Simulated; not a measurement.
**H5N2OSi radical: single points with varied inputs**

Aim: run H5N2OSi radical under a spread of inputs, and see what each costs and gives.

The runs use an electronic-structure code, Gaussian basis; the settings change from run to run.

## (1) The geometry

The structure was relaxed beforehand with PBE0-D4 in a triple-zeta def2 set.

SMILES `[NH][SiH](N)O`, 9 atoms, charge 0, spin multiplicity 2.

Atoms are counted from 1 here; the program's logs count them from 0.

Bond lengths: N1–Si2 1.744 Å, N1–H5 1.019 Å, Si2–N3 1.699 Å, Si2–O4 1.644 Å, Si2–H6 1.481 Å, N3–H7 1.005 Å, N3–H8 1.006 Å, O4–H9 0.959 Å. Angles: Si2–N1–H5 117.0°, N1–Si2–N3 102.8°, N1–Si2–O4 105.6°, N1–Si2–H6 119.6°, N3–Si2–O4 118.4°, N3–Si2–H6 108.0°, O4–Si2–H6 103.3°, Si2–N3–H7 123.6°, Si2–N3–H8 122.5°, H7–N3–H8 113.2°, Si2–O4–H9 116.9°.

## (2) B97M-V/def2-SVPD

This run has coordinates scaled by 0.92, a point charge of 0.50 e beside it, high accuracy, the search for lower states set to full.

File in.yaml:

```yaml
crystal:
  periodic: [false, false, false]
  atoms:
    - {symbol: N, position_ang: [-1.485035, 0.209982, 0.101761]}
    - {symbol: Si, position_ang: [0.105993, 0.381610, -0.019190]}
    - {symbol: N, position_ang: [0.544839, -0.939712, -0.728876]}
    - {symbol: O, position_ang: [0.595528, 0.639275, 1.388426]}
    - {symbol: H, position_ang: [-2.016234, 0.896295, -0.253479]}
    - {symbol: H, position_ang: [0.618494, 1.428005, -0.725120]}
    - {symbol: H, position_ang: [1.335726, -1.029028, -1.199202]}
    - {symbol: H, position_ang: [0.102548, -1.742629, -0.603165]}
    - {symbol: H, position_ang: [0.279654, 0.113607, 2.023021]}
basis:
  gaussian: {orbitals: def2-SVPD, point_charges: [{charge: 0.50, position_ang: [4.585, -0.500, 0.550]}]}
magnetization: {spin_polarized: true, initial_magnetization: 1}
hamiltonian: {xc: {name: B97M-V}}
accuracy: high
scf: {lower_state_search: full}
output: {forces: true}
```

Started as:

```console
$ dft run in.yaml --threads 2 --pin off --events-out ev --progress --plain --max-ram 32768MiB --backend cpu
```

Output:

```text
Functional definition: B97M-V
  name "B97M-V"
  cite "Mardirossian & Head-Gordon, J. Chem. Phys. 142, 074111 (2015) doi:10.1063/1.4907719"
  cite "Becke, J. Chem. Phys. 107, 8554 (1997) doi:10.1063/1.475007"
  cite "Vydrov & Van Voorhis, J. Chem. Phys. 133, 244103 (2010) doi:10.1063/1.3521275"
  # Of w^i u^j: cxij and so on, Table III.
  parameter cx00 = 1.000
  parameter cx01 = 1.308
  parameter cx02 = 1.901
  parameter cx10 = 0.416
  parameter cx11 = 3.070
  parameter css00 = 1.000
  parameter css02 = -1.855
  parameter css10 = -5.668
  parameter css32 = -20.497
  parameter css42 = -20.364
  parameter cos00 = 1.000
  parameter cos01 = 1.573
  parameter cos03 = -6.298
  parameter cos10 = 2.535
  parameter cos32 = -6.427
  parameter b = 6.0
  parameter c = 0.01
  gx(w, u) = cx00 + cx01*u + cx02*u^2 + (cx10 + cx11*u)*w
  gss(w, u) = css00 + css02*u^2 + css10*w + (css32*w^3 + css42*w^4)*u^2
  gos(w, u) = cos00 + cos01*u + cos03*u^3 + cos10*w + cos32*w^3*u^2
  exchange = spin_sum(e_x_unif_s*gx(b97_w, b97_u_x))
  correlation = spin_sum(e_c_pw_mod_same_spin*gss(b97_w, b97_u_same))
      + integral(e_c_pw_mod_opposite_spin*gos(b97_w_opposite, b97_u_opposite)) + vv10(b, c)
2547 factors; integrals over basis functions are off by at most 3.5e-9 eV
mean field evaluation 1: about -12963.1707 eV, gradient 5.7e1 eV
mean field evaluation 2: about -12963.1640 eV, gradient 5.7e1 eV
mean field evaluation 4: about -12974.8060 eV, gradient 1.1e1 eV
mean field evaluation 8: about -12975.3560 eV, gradient 1.7e-1 eV
mean field evaluation 16: about -12975.3561 eV, gradient 1.6e-4 eV
mean field evaluation 32: about -12974.4988 eV, gradient 6.8e0 eV
mean field evaluation 64: about -12975.3561 eV, gradient 1.6e-7 eV
mean field evaluation 96: about -12975.3561 eV, gradient 2.8e-8 eV
mean field -12975.35610975 eV, -476.8355420209 hartree, gradient 8.9e-9 eV, S^2 0.754467; 5 other end points of the search recorded, 0 dependent functions left out
the calculation of the forces begins
reference -12975.35611609 eV, -476.8355422542 hartree; 21, 20 occupied and 106, 107 virtual orbitals, 2547 factors
Total energy: -12975.35611609 eV, -476.8355422542 hartree
Atom 0 at    -1.485035     0.209982     0.101761 Å, force    -2.464091    -3.236236     1.799289 eV/Å
Atom 1 at     0.105993     0.381610    -0.019190 Å, force    -0.362590     2.602608    -2.536106 eV/Å
Atom 2 at     0.544839    -0.939712    -0.728876 Å, force     0.482292    -0.838706    -1.058135 eV/Å
Atom 3 at     0.595528     0.639275     1.388426 Å, force     4.258159     4.069840     2.999566 eV/Å
Atom 4 at    -2.016234     0.896295    -0.253479 Å, force    -3.079250     3.092468    -1.582896 eV/Å
Atom 5 at     0.618494     1.428005    -0.725120 Å, force     1.190756     2.321769    -1.632190 eV/Å
Atom 6 at     1.335726    -1.029028    -1.199202 Å, force     4.159020    -0.647052    -2.786167 eV/Å
Atom 7 at     0.102548    -1.742629    -0.603165 Å, force    -2.400860    -4.448840     0.560616 eV/Å
Atom 8 at     0.279654     0.113607     2.023021 Å, force    -1.757241    -2.952478     4.200341 eV/Å
Dipole moment:    -0.092901    -0.247876    -0.102243 e Å
```

It took 2.7 min on 2 threads, shared host; peak memory 1.1 GiB.

Largest force 6.610 eV/Å, dipole 1.36 D, ⟨S²⟩ 0.754.

## (3) B2GP-PLYP/pcseg-2

Options: high accuracy.

File in.yaml:

```yaml
crystal:
  periodic: [false, false, false]
  atoms:
    - {symbol: N, position_ang: [-1.614169, 0.228241, 0.110610]}
    - {symbol: Si, position_ang: [0.115210, 0.414793, -0.020858]}
    - {symbol: N, position_ang: [0.592216, -1.021426, -0.792257]}
    - {symbol: O, position_ang: [0.647313, 0.694864, 1.509159]}
    - {symbol: H, position_ang: [-2.191559, 0.974233, -0.275520]}
    - {symbol: H, position_ang: [0.672276, 1.552179, -0.788174]}
    - {symbol: H, position_ang: [1.451877, -1.118508, -1.303481]}
    - {symbol: H, position_ang: [0.111465, -1.894162, -0.655614]}
    - {symbol: H, position_ang: [0.303971, 0.123486, 2.198936]}
basis:
  gaussian: {orbitals: pcseg-2}
magnetization: {spin_polarized: true, initial_magnetization: 1}
hamiltonian: {xc: {name: B2GP-PLYP}}
accuracy: high
```

The command is unchanged.

Output:

```text
Functional definition: B2GP-PLYP
  name "B2GP-PLYP"
  cite "Karton, Tarnopolsky, Lamère, Schatz & Martin, J. Phys. Chem. A 112, 12868 (2008) doi:10.1021/jp801805p"
  cite "Becke, Phys. Rev. A 38, 3098 (1988) doi:10.1103/PhysRevA.38.3098"
  cite "Lee, Yang & Parr, Phys. Rev. B 37, 785 (1988) doi:10.1103/PhysRevB.37.785"
  parameter a = 0.65
  parameter c = 0.36
  exchange = (1 - a)*b88_x + a*exact_x
  correlation = (1 - c)*lyp_c + c*(mp2_os + mp2_ss)
3532 factors; integrals over basis functions are off by at most 9.2e-9 eV
mean field evaluation 1: about -12965.3216 eV, gradient 4.4e1 eV
mean field evaluation 2: about -12965.4448 eV, gradient 4.4e1 eV
mean field evaluation 4: about -12972.2965 eV, gradient 3.4e0 eV
mean field evaluation 8: about -12972.3718 eV, gradient 3.6e-1 eV
mean field evaluation 16: about -12972.3741 eV, gradient 3.1e-3 eV
mean field evaluation 32: about -12972.3741 eV, gradient 5.5e-7 eV
mean field -12972.37412694 eV, -476.7259561739 hartree, gradient 6.9e-8 eV, S^2 0.756033; 2 other end points of the search recorded, 0 dependent functions left out
8 core orbitals not correlated: weight in the atoms' cores, before any rotation towards them, 1.000 or more for the frozen orbitals, at most 0.000 for the correlated occupied ones
reference -12972.37414731 eV, -476.7259569228 hartree; 13, 12 occupied and 173, 174 virtual orbitals, 3532 factors
second order -22.89115551 eV of doubles, -0.00000000 eV of singles
Total energy: -12980.61496330 eV, -477.0288013243 hartree
```

It took 48 s on 2 threads, shared host; peak memory 1.2 GiB.

⟨S²⟩ 0.756.

## (4) RPBE/def2-TZVP

Options: charge -1, multiplicity 1, D4 dispersion, high accuracy.

in.yaml: that of step 3 with these lines changed.

```diff
@@ -13,5 +13,6 @@
 basis:
-  gaussian: {orbitals: pcseg-2}
-magnetization: {spin_polarized: true, initial_magnetization: 1}
-hamiltonian: {xc: {name: B2GP-PLYP}}
+  gaussian: {orbitals: def2-TZVP}
+total_charge: -1
+hamiltonian: {xc: {name: RPBE}, dispersion: d4}
 accuracy: high
+output: {forces: true}
```

Launched as before.

Output:

```text
Functional definition: RPBE
  name "RPBE"
  cite "Hammer, Hansen & Nørskov, Phys. Rev. B 59, 7413 (1999) doi:10.1103/PhysRevB.59.7413"
  cite "Perdew, Burke & Ernzerhof, Phys. Rev. Lett. 77, 3865 (1996) doi:10.1103/PhysRevLett.77.3865"
  parameter kappa = 0.804
  parameter beta = 0.06672455060314922
  exchange = rpbe_x(kappa = kappa, mu = beta*pi^2/3)
  correlation = pbe_c(beta = beta)
2911 factors; integrals over basis functions are off by at most 3.9e-9 eV
mean field evaluation 1: about -12976.5882 eV, gradient 8.1e1 eV
mean field evaluation 2: about -12854.0758 eV, gradient 1.7e2 eV
mean field evaluation 4: about -12988.2021 eV, gradient 2.0e1 eV
mean field evaluation 8: about -12989.5263 eV, gradient 7.2e-1 eV
mean field evaluation 16: about -12989.5214 eV, gradient 2.8e-4 eV
mean field -12989.52140759 eV, -477.3561071151 hartree, gradient 3.2e-8 eV, S^2 0.000000; 0 other end points of the search recorded, 0 dependent functions left out
the calculation of the forces begins
reference -12989.52141146 eV, -477.3561072573 hartree; 21, 21 occupied and 139, 139 virtual orbitals, 2911 factors
Total energy: -12990.24987598 eV, -477.3828778348 hartree
Atom 0 at    -1.614169     0.228241     0.110610 Å, force     1.478690    -0.063297    -0.078607 eV/Å
Atom 1 at     0.115210     0.414793    -0.020858 Å, force    -5.384218     0.311784    -0.211722 eV/Å
Atom 2 at     0.592216    -1.021426    -0.792257 Å, force     1.259705    -0.762253    -0.580725 eV/Å
Atom 3 at     0.647313     0.694864     1.509159 Å, force     2.212675     0.592895     1.271836 eV/Å
Atom 4 at    -2.191559     0.974233    -0.275520 Å, force    -0.055220     0.213455    -0.068437 eV/Å
Atom 5 at     0.672276     1.552179    -0.788174 Å, force     0.740599     0.330039    -0.292155 eV/Å
Atom 6 at     1.451877    -1.118508    -1.303481 Å, force     0.600953    -0.233514    -0.102694 eV/Å
Atom 7 at     0.111465    -1.894162    -0.655614 Å, force    -0.355339    -0.119025     0.009340 eV/Å
Atom 8 at     0.303971     0.123486     2.198936 Å, force    -0.497844    -0.270084     0.053163 eV/Å
Dipole moment:     0.787073    -0.343105     0.006462 e Å
```

Wall time 14 s (2 threads, shared host); peak memory 0.6 GiB.

Largest force 5.397 eV/Å.

## (5) SVWN5/ANO-RCC-VTZP

in.yaml: that of step 4 with these lines changed.

```diff
@@ -13,6 +13,5 @@
 basis:
-  gaussian: {orbitals: def2-TZVP}
-total_charge: -1
-hamiltonian: {xc: {name: RPBE}, dispersion: d4}
-accuracy: high
+  gaussian: {orbitals: ANO-RCC-VTZP}
+magnetization: {spin_polarized: true, initial_magnetization: 1}
+hamiltonian: {xc: {name: SVWN5}}
 output: {forces: true}
```

Same command.

Output:

```text
Functional definition: SVWN5
  name "SVWN5"
  cite "Dirac, Proc. Camb. Phil. Soc. 26, 376 (1930) doi:10.1017/S0305004100016108"
  cite "Slater, Phys. Rev. 81, 385 (1951) doi:10.1103/PhysRev.81.385"
  cite "Vosko, Wilk & Nusair, Can. J. Phys. 58, 1200 (1980) doi:10.1139/p80-159"
  exchange = slater_x
  correlation = vwn5_c
1318 factors; their error is unknown
mean field evaluation 1: about -12920.5185 eV, gradient 7.1e1 eV
mean field evaluation 2: about -12856.4016 eV, gradient 1.3e2 eV
mean field evaluation 4: about -12932.0190 eV, gradient 3.6e1 eV
mean field evaluation 8: about -12938.2220 eV, gradient 2.1e-1 eV
mean field evaluation 16: about -12938.1904 eV, gradient 7.0e-4 eV
mean field -12938.19041245 eV, -475.4697278372 hartree, gradient 3.0e-5 eV, S^2 0.752902; 2 other end points of the search recorded, 0 dependent functions left out
the calculation of the forces begins
reference -12938.19047711 eV, -475.4697302133 hartree; 21, 20 occupied and 173, 174 virtual orbitals, 1318 factors
Total energy: -12938.19047711 eV, -475.4697302133 hartree
Relativity: scalar
Atom 0 at    -1.614169     0.228241     0.110610 Å, force     0.840351    -0.388754     0.107489 eV/Å
Atom 1 at     0.115210     0.414793    -0.020858 Å, force    -0.775526     0.133874    -0.020538 eV/Å
Atom 2 at     0.592216    -1.021426    -0.792257 Å, force    -0.101483     0.346630     0.261345 eV/Å
Atom 3 at     0.647313     0.694864     1.509159 Å, force     0.274597     0.306885    -0.365747 eV/Å
Atom 4 at    -2.191559     0.974233    -0.275520 Å, force    -0.252535     0.326767    -0.148303 eV/Å
Atom 5 at     0.672276     1.552179    -0.788174 Å, force     0.138686     0.077721    -0.064286 eV/Å
Atom 6 at     1.451877    -1.118508    -1.303481 Å, force     0.410689    -0.015255    -0.331500 eV/Å
Atom 7 at     0.111465    -1.894162    -0.655614 Å, force    -0.294698    -0.424231     0.099596 eV/Å
Atom 8 at     0.303971     0.123486     2.198936 Å, force    -0.240082    -0.363637     0.461945 eV/Å
Dipole moment:     0.102931    -0.269597    -0.148488 e Å
```

Run time: 11 s. Hardware: 2 threads, shared host.

Largest force 0.932 eV/Å, dipole 1.56 D, ⟨S²⟩ 0.753.

## (6) B3LYP5/def2-mTZVPP

Options: density fitting with def2-universal-jkfit.

in.yaml: that of step 5 with these lines changed.

```diff
@@ -13,5 +13,5 @@
 basis:
-  gaussian: {orbitals: ANO-RCC-VTZP}
+  gaussian: {orbitals: def2-mTZVPP, fitting: {mean_field: def2-universal-jkfit}}
 magnetization: {spin_polarized: true, initial_magnetization: 1}
-hamiltonian: {xc: {name: SVWN5}}
+hamiltonian: {xc: {name: B3LYP5}}
 output: {forces: true}
```

Same command.

Output:

```text
Functional definition: B3LYP5
  name "B3LYP5"
  cite "Stephens, Devlin, Chabalowski & Frisch, J. Phys. Chem. 98, 11623 (1994) doi:10.1021/j100096a001"
  cite "Becke, Phys. Rev. A 38, 3098 (1988) doi:10.1103/PhysRevA.38.3098"
  cite "Lee, Yang & Parr, Phys. Rev. B 37, 785 (1988) doi:10.1103/PhysRevB.37.785"
  cite "Vosko, Wilk & Nusair, Can. J. Phys. 58, 1200 (1980) doi:10.1139/p80-159"
  parameter a0 = 0.2
  parameter ax = 0.72
  parameter ac = 0.81
  exchange = (1 - a0 - ax)*slater_x + ax*b88_x + a0*exact_x
  correlation = (1 - ac)*vwn5_c + ac*lyp_c
449 factors; integrals over basis functions are off by at most 8.8e-1 eV
mean field evaluation 1: about -12973.4900 eV, gradient 5.9e1 eV
mean field evaluation 2: about -12957.2466 eV, gradient 8.5e1 eV
mean field evaluation 4: about -12985.5508 eV, gradient 5.7e0 eV
mean field evaluation 8: about -12985.6796 eV, gradient 1.4e-1 eV
mean field evaluation 16: about -12985.6797 eV, gradient 3.4e-4 eV
mean field -12985.67972141 eV, -477.2149277519 hartree, gradient 5.6e-5 eV, S^2 0.753806; 2 other end points of the search recorded, 0 dependent functions left out
the calculation of the forces begins
reference -12985.67993429 eV, -477.2149355753 hartree; 21, 20 occupied and 103, 104 virtual orbitals, 449 factors
Total energy: -12985.67993429 eV, -477.2149355753 hartree
Atom 0 at    -1.614169     0.228241     0.110610 Å, force    -0.147492    -0.081339     0.033430 eV/Å
Atom 1 at     0.115210     0.414793    -0.020858 Å, force    -0.005856     0.388791    -0.354498 eV/Å
Atom 2 at     0.592216    -1.021426    -0.792257 Å, force     0.053450    -0.159912    -0.070079 eV/Å
Atom 3 at     0.647313     0.694864     1.509159 Å, force     0.183255     0.125374     0.238602 eV/Å
Atom 4 at    -2.191559     0.974233    -0.275520 Å, force    -0.077897     0.066436    -0.026253 eV/Å
Atom 5 at     0.672276     1.552179    -0.788174 Å, force    -0.029401    -0.083032     0.055090 eV/Å
Atom 6 at     1.451877    -1.118508    -1.303481 Å, force     0.093387    -0.045173    -0.077779 eV/Å
Atom 7 at     0.111465    -1.894162    -0.655614 Å, force    -0.025672    -0.117040    -0.002395 eV/Å
Atom 8 at     0.303971     0.123486     2.198936 Å, force    -0.043774    -0.094107     0.203881 eV/Å
Dipole moment:     0.031312    -0.220311    -0.137546 e Å
```

It took 5.5 s on 2 threads, shared host.

Largest force 0.526 eV/Å, dipole 1.26 D, ⟨S²⟩ 0.754.

## (7) B3LYP5/def2-mTZVP

This run has restricted open-shell orbitals, a grid of angular degree 47.

in.yaml: that of step 6 with these lines changed.

```diff
@@ -13,4 +13,4 @@
 basis:
-  gaussian: {orbitals: def2-mTZVPP, fitting: {mean_field: def2-universal-jkfit}}
-magnetization: {spin_polarized: true, initial_magnetization: 1}
+  gaussian: {orbitals: def2-mTZVP, final_grid: {core_spheres: 20, valence_spheres: 16, degree: 47}}
+magnetization: {spin_polarized: false, initial_magnetization: 1}
 hamiltonian: {xc: {name: B3LYP5}}
```

Launched as before.

Output:

```text
Functional definition: B3LYP5
  name "B3LYP5"
  cite "Stephens, Devlin, Chabalowski & Frisch, J. Phys. Chem. 98, 11623 (1994) doi:10.1021/j100096a001"
  cite "Becke, Phys. Rev. A 38, 3098 (1988) doi:10.1103/PhysRevA.38.3098"
  cite "Lee, Yang & Parr, Phys. Rev. B 37, 785 (1988) doi:10.1103/PhysRevB.37.785"
  cite "Vosko, Wilk & Nusair, Can. J. Phys. 58, 1200 (1980) doi:10.1139/p80-159"
  parameter a0 = 0.2
  parameter ax = 0.72
  parameter ac = 0.81
  exchange = (1 - a0 - ax)*slater_x + ax*b88_x + a0*exact_x
  correlation = (1 - ac)*vwn5_c + ac*lyp_c
871 factors; their error is unknown
mean field evaluation 1: about -12971.8712 eV, gradient 8.7e1 eV
mean field evaluation 2: about -12952.8565 eV, gradient 1.3e2 eV
mean field evaluation 4: about -12984.5904 eV, gradient 1.3e1 eV
mean field evaluation 8: about -12985.0923 eV, gradient 4.8e-2 eV
mean field evaluation 16: about -12985.1464 eV, gradient 7.1e-5 eV
mean field -12985.14641114 eV, -477.1953289612 hartree, gradient 7.1e-5 eV, S^2 0.750000; 2 other end points of the search recorded, 0 dependent functions left out
the calculation of the forces begins
reference -12985.14665202 eV, -477.1953378131 hartree; 21, 20 occupied and 78, 79 virtual orbitals, 871 factors
Total energy: -12985.14665202 eV, -477.1953378131 hartree
Atom 0 at    -1.614169     0.228241     0.110610 Å, force    -0.145035    -0.098977     0.038669 eV/Å
Atom 1 at     0.115210     0.414793    -0.020858 Å, force     0.024865     0.306465    -0.290984 eV/Å
Atom 2 at     0.592216    -1.021426    -0.792257 Å, force     0.035859    -0.096907    -0.094232 eV/Å
Atom 3 at     0.647313     0.694864     1.509159 Å, force     0.262935     0.272550     0.180517 eV/Å
Atom 4 at    -2.191559     0.974233    -0.275520 Å, force    -0.155939     0.103743    -0.043197 eV/Å
Atom 5 at     0.672276     1.552179    -0.788174 Å, force    -0.012127    -0.043901     0.029522 eV/Å
Atom 6 at     1.451877    -1.118508    -1.303481 Å, force     0.165119    -0.063640    -0.115318 eV/Å
Atom 7 at     0.111465    -1.894162    -0.655614 Å, force    -0.069412    -0.190562     0.004656 eV/Å
Atom 8 at     0.303971     0.123486     2.198936 Å, force    -0.106266    -0.188771     0.290366 eV/Å
Dipole moment:     0.040891    -0.197037    -0.155358 e Å
```

It took 8 s on 2 threads, shared host.

Largest force 0.423 eV/Å, dipole 1.22 D.

## (8) BHLYP/6-31G

This run has multiplicity 4, coordinates scaled by 1.05, relativity set to scalar.

File in.yaml:

```yaml
crystal:
  periodic: [false, false, false]
  atoms:
    - {symbol: N, position_ang: [-1.694877, 0.239653, 0.116141]}
    - {symbol: Si, position_ang: [0.120970, 0.435533, -0.021901]}
    - {symbol: N, position_ang: [0.621827, -1.072497, -0.831870]}
    - {symbol: O, position_ang: [0.679678, 0.729607, 1.584617]}
    - {symbol: H, position_ang: [-2.301136, 1.022945, -0.289296]}
    - {symbol: H, position_ang: [0.705890, 1.629788, -0.827583]}
    - {symbol: H, position_ang: [1.524470, -1.174434, -1.368655]}
    - {symbol: H, position_ang: [0.117039, -1.988870, -0.688395]}
    - {symbol: H, position_ang: [0.319170, 0.129660, 2.308883]}
basis:
  gaussian: {orbitals: 6-31G}
magnetization: {spin_polarized: true, initial_magnetization: 3}
hamiltonian: {xc: {name: BHLYP}, pseudopotentials: {relativity: scalar}}
output: {forces: true}
```

Launched as before.

Output:

```text
Functional definition: BHLYP
  name "BHLYP"
  cite "Becke, J. Chem. Phys. 98, 1372 (1993) doi:10.1063/1.464304"
  cite "Becke, Phys. Rev. A 38, 3098 (1988) doi:10.1103/PhysRevA.38.3098"
  cite "Lee, Yang & Parr, Phys. Rev. B 37, 785 (1988) doi:10.1103/PhysRevB.37.785"
  parameter a = 0.5
  exchange = (1 - a)*b88_x + a*exact_x
  correlation = lyp_c
642 factors; integrals over basis functions are off by at most 2.3e-4 eV
mean field evaluation 1: about -12982.2504 eV, gradient 4.3e1 eV
mean field evaluation 2: about -12953.3539 eV, gradient 8.5e1 eV
mean field evaluation 4: about -12990.2545 eV, gradient 2.5e0 eV
mean field evaluation 8: about -12990.7130 eV, gradient 8.3e-1 eV
mean field evaluation 16: about -12990.7780 eV, gradient 1.5e-2 eV
mean field -12990.77805699 eV, -477.4022881286 hartree, gradient 5.2e-5 eV, S^2 3.756609; 0 other end points of the search recorded, 0 dependent functions left out
the calculation of the forces begins
reference -12990.77821331 eV, -477.4022938733 hartree; 22, 19 occupied and 28, 31 virtual orbitals, 642 factors
Total energy: -12990.77821331 eV, -477.4022938733 hartree
Relativity: scalar
Atom 0 at    -1.694877     0.239653     0.116141 Å, force    -1.976780    -0.847908     0.270233 eV/Å
Atom 1 at     0.120970     0.435533    -0.021901 Å, force     4.438985    -0.496209    -0.614003 eV/Å
Atom 2 at     0.621827    -1.072497    -0.831870 Å, force     0.651483    -1.253842    -0.420259 eV/Å
Atom 3 at     0.679678     0.729607     1.584617 Å, force    -0.603462    -1.160169     1.474705 eV/Å
Atom 4 at    -2.301136     1.022945    -0.289296 Å, force    -2.593963     1.162280    -0.541496 eV/Å
Atom 5 at     0.705890     1.629788    -0.827583 Å, force    -0.138497    -0.791801     0.405328 eV/Å
Atom 6 at     1.524470    -1.174434    -1.368655 Å, force    -1.789391     0.143824     0.955923 eV/Å
Atom 7 at     0.117039    -1.988870    -0.688395 Å, force     1.123703     2.012751    -0.276811 eV/Å
Atom 8 at     0.319170     0.129660     2.308883 Å, force     0.887922     1.231074    -1.253618 eV/Å
Dipole moment:    -0.117720    -0.602823    -0.102694 e Å
```

It took 2.9 s on 2 threads, shared host.

Largest force 4.509 eV/Å, dipole 2.99 D, ⟨S²⟩ 3.757.

(Part 1 of 2 ends here.)
